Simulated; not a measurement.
# Ga: energy and pressure over a range of volumes, part 3 of 3

How stiff is Ga, and at what volume does the pressure vanish? The cell is scaled evenly, atoms carried along, and solved with LAPW, PAW and all-electron datasets made for the crystal.

DFT PBE; a database cell (COD). «Crystal datasets» are all-electron PAW datasets made for this crystal. The steps go on from the part before.

## (23) Volume × 1.06, LAPW

Contents of input.yaml:

```yaml
crystal:
  lattice:
    - [-1.4315364027, 1.4315364027, 2.2727169812]
    - [1.4315364027, -1.4315364027, 2.2727169812]
    - [1.4315364027, 1.4315364027, -2.2727169812]
  atoms:
    - { symbol: Ga, position: [0.0, 0.0, 0.0] }
kpoints:
  mp_grid: { grid: [14, 14, 16] }
  band_path:
    path:
      - [0.0, 0.0, 0.0]
      - [0.0, 0.0, 0.5]
      - [0.25, 0.25, 0.25]
      - [0.0, 0.5, 0.0]
      - [0.0, 0.0, 0.0]
      - [0.5, 0.5, -0.5]
      - [0.3491868475, 0.6508131525, -0.3491868475]
      - [-0.3491868475, 0.3491868475, 0.3491868475]
      - [0.0, 0.0, 0.0]
    npoints: 5
scf:
  occupations: { method: fermi_dirac, width: 0.05 }
hamiltonian:
  xc: pbe
  pseudopotentials: { kind: all_electron, lapw: { basis_error: 0.00025 } }
output:
  forces: true
  stress: true
  eigenvalues: true
```

Started as:

```sh
$ dft run input.yaml --threads 1 --pin off --max-ram 3072MiB --backend cpu --events-out ev --progress --plain --runs-dir out
```

The program printed (excerpt; [...] marks lines left out):

```text
Warning: crystal.symmetry: narrowed to the stabiliser of the k-point mesh — unitary ops 16 → 4; excluded 12 operations that carry a point of the 14×14×16 mesh (shift [0, 0, 0]) off the mesh (the run samples exactly the mesh kpoints.mp_grid names, as under crystal.symmetry.detect: false, [...]
LAPW: plane waves up to 8.185 Å⁻¹, error target 2.5e-4 eV per atom; small_component_spin mean_spin; Ga in spheres of 1.432 Å, 21 of its electrons in bands, Dirac shells []
[...]
Pseudopotentials: kind: all_electron
[...]
Entropy (-TS):   -0.003069 eV (-3.069 meV/atom)
Fermi energy:    11.990942 eV
[...]
--- Forces (eV/Å), atoms counted from 1 ---
  atom   1  Ga    -0.00000000     0.00000000     0.00000000
[...]
--- Stress (GPa, compression-positive) ---
        0.878898      -0.141141       0.100833
       -0.141141       0.878898       0.100833
        0.100833       0.100833       0.500770
  P = ⅓ Tr σ = 0.7529 GPa (7.529 kbar)
--- Band table (eV; the first three rows and the last of 849) ---
  k-point 0: bands = ["-131.7514", "-82.4914", "-82.4760", "-82.4757", "-3.0003", "-2.8853", "-2.8850", "-2.8661", "-2.7441", "0.8366", "24.3521", "24.3527", "24.3537", "27.6988", "28.0697"]
[...]
```

It took 71 s on 1 thread of Arm Neoverse V1, shared host; peak memory 0.82 GiB.

In short: pressure 0.75 GPa; no gap.

## (24) Volume × 1.06, PAW

Contents of input.yaml:

```yaml
crystal:
  lattice:
    - [-1.4315364027, 1.4315364027, 2.2727169812]
    - [1.4315364027, -1.4315364027, 2.2727169812]
    - [1.4315364027, 1.4315364027, -2.2727169812]
  atoms:
    - { symbol: Ga, position: [0.0, 0.0, 0.0] }
kpoints:
  mp_grid: { grid: [14, 14, 16] }
scf:
  occupations: { method: fermi_dirac, width: 0.05 }
hamiltonian:
  xc: pbe
  pseudopotentials: { kind: paw }
output:
  forces: true
  stress: true
  eigenvalues: true
  efg: { contact_densities: true }
```

Started as:

```sh
$ dft run input.yaml --threads 1 --pin off --max-ram 3072MiB --backend cpu --events-out ev --progress --plain --runs-dir out
```

The program printed (excerpt; [...] marks lines left out):

```text
Warning: crystal.symmetry: narrowed to the stabiliser of the k-point mesh — unitary ops 16 → 4; excluded 12 operations that carry a point of the 14×14×16 mesh (shift [0, 0, 0]) off the mesh (the run samples exactly the mesh kpoints.mp_grid names, as under crystal.symmetry.detect: false, [...]
[... 3 set-up lines as earlier in the session ...]
[...]
Crystal: 1 atoms, lattice volume = 18.630 Å³
[...]
--- Stress (GPa, compression-positive) ---
        0.859096      -0.141725       0.101074
       -0.141725       0.859096       0.101074
        0.101074       0.101074       0.480963
  P = ⅓ Tr σ = 0.7331 GPa (7.331 kbar)
--- PAW observables at the nuclei: V_zz in 10²¹ V/m², potentials from the cell's mean, atoms counted from 1 ---
  atom   1  Ga V_zz =    +2.012874   η = 0.0639   by run symmetry: allowed
            electrostatic potential = -4133.273667 V   contact ρ = 187444.860036 e/Å³
--- Band table (eV; the first three rows and the last of 849) ---
  k-point 0: bands = ["-5.0822", "-4.9676", "-4.9674", "-4.9486", "-4.8258", "-1.2449", "22.2623", "22.2628", "22.2640", "25.6240", "25.9769"]
[...]
```

Run time: 14 s. Hardware: 1 thread of Arm Neoverse V1, shared host; peak memory 0.47 GiB.

This run gives: pressure 0.73 GPa; no gap; Vzz Ga 2.0 (10²¹ V/m²).

## (25) Volume × 1.06, crystal datasets

Edit input.yaml of step 24 so:

```diff
@@ -13,3 +13,3 @@
   xc: pbe
-  pseudopotentials: { kind: paw }
+  pseudopotentials: { kind: all_electron, datasets: crystal }
 output:
```

Started as:

```sh
$ dft run input.yaml --threads 1 --pin off --max-ram 3072MiB --backend cpu --events-out ev --progress --plain --runs-dir out
```

The program printed (excerpt; [...] marks lines left out):

```text
Warning: crystal.symmetry: narrowed to the stabiliser of the k-point mesh — unitary ops 16 → 4; excluded 12 operations that carry a point of the 14×14×16 mesh (shift [0, 0, 0]) off the mesh (the run samples exactly the mesh kpoints.mp_grid names, as under crystal.symmetry.detect: false, [...]
[... 3 set-up lines as earlier in the session ...]
[...]
Crystal: 1 atoms, lattice volume = 18.630 Å³
[...]
--- Stress (GPa, compression-positive) ---
        0.879945      -0.141089       0.100837
       -0.141089       0.879945       0.100837
        0.100837       0.100837       0.501129
  P = ⅓ Tr σ = 0.7537 GPa (7.537 kbar)
--- PAW observables at the nuclei: V_zz in 10²¹ V/m², potentials from the cell's mean, atoms counted from 1 ---
  atom   1  Ga V_zz =    +2.033140   η = 0.0628   by run symmetry: allowed
            electrostatic potential = -4133.253683 V   contact ρ = 187514.588286 e/Å³
--- Band table (eV; the first three rows and the last of 849) ---
  k-point 0: bands = ["-3.0008", "-2.8852", "-2.8850", "-2.8658", "-2.7446", "0.8365", "24.3520", "24.3526", "24.3538"]
[...]
```

Wall time 48 s (1 thread of Arm Neoverse V1, shared host); peak memory 0.63 GiB.

Read from it: pressure 0.75 GPa; no gap; Vzz Ga 2.0 (10²¹ V/m²).

## (26) All volumes together

| method | volume (Å³/atom) | F above the lowest (meV/atom) | pressure (GPa) | Vzz Ga (10²¹ V/m²) |
| --- | --- | --- | --- | --- |
| LAPW | 16.521 | 59.8 | 9.26 | – |
| LAPW | 16.872 | 41.6 | 7.44 | – |
| LAPW | 17.224 | 27.1 | 5.80 | – |
| LAPW | 17.400 | 21.1 | 5.04 | – |
| LAPW | 17.751 | 11.7 | 3.64 | – |
| LAPW | 17.927 | 8.0 | 2.99 | – |
| LAPW | 18.278 | 2.8 | 1.81 | – |
| LAPW | 18.630 | 0.0 | 0.75 | – |
| PAW | 16.521 | 59.5 | 9.22 | 2.30 |
| PAW | 16.872 | 41.3 | 7.41 | 2.23 |
| PAW | 17.224 | 26.9 | 5.77 | 2.18 |
| PAW | 17.400 | 21.0 | 5.01 | 2.16 |
| PAW | 17.751 | 11.5 | 3.61 | 2.10 |
| PAW | 17.927 | 7.9 | 2.97 | 2.08 |
| PAW | 18.278 | 2.7 | 1.79 | 2.04 |
| PAW | 18.630 | 0.0 | 0.73 | 2.01 |
| crystal datasets | 16.521 | – | 9.26 | 2.30 |
| crystal datasets | 16.872 | – | 7.44 | 2.25 |
| crystal datasets | 17.224 | – | 5.80 | 2.20 |
| crystal datasets | 17.400 | – | 5.04 | 2.17 |
| crystal datasets | 17.751 | – | 3.64 | 2.13 |
| crystal datasets | 17.927 | – | 2.99 | 2.11 |
| crystal datasets | 18.278 | – | 1.81 | 2.07 |
| crystal datasets | 18.630 | – | 0.75 | 2.03 |

## (27) Summary of results

The summary covers parts 1 to 3.

| quantity | value |
| --- | --- |
| pressure at 16.52 Å³/atom (LAPW) | 9.26 GPa |
| pressure at 18.63 Å³/atom (LAPW) | 0.75 GPa |

In words: Over this range the mean stiffness −dP/dlnV is 71 GPa by LAPW; the pressure keeps one sign, so equilibrium lies outside the range. No thermal or zero-point expansion is included. The k mesh doesn't keep the crystal's whole symmetry, which leaves small spurious terms.
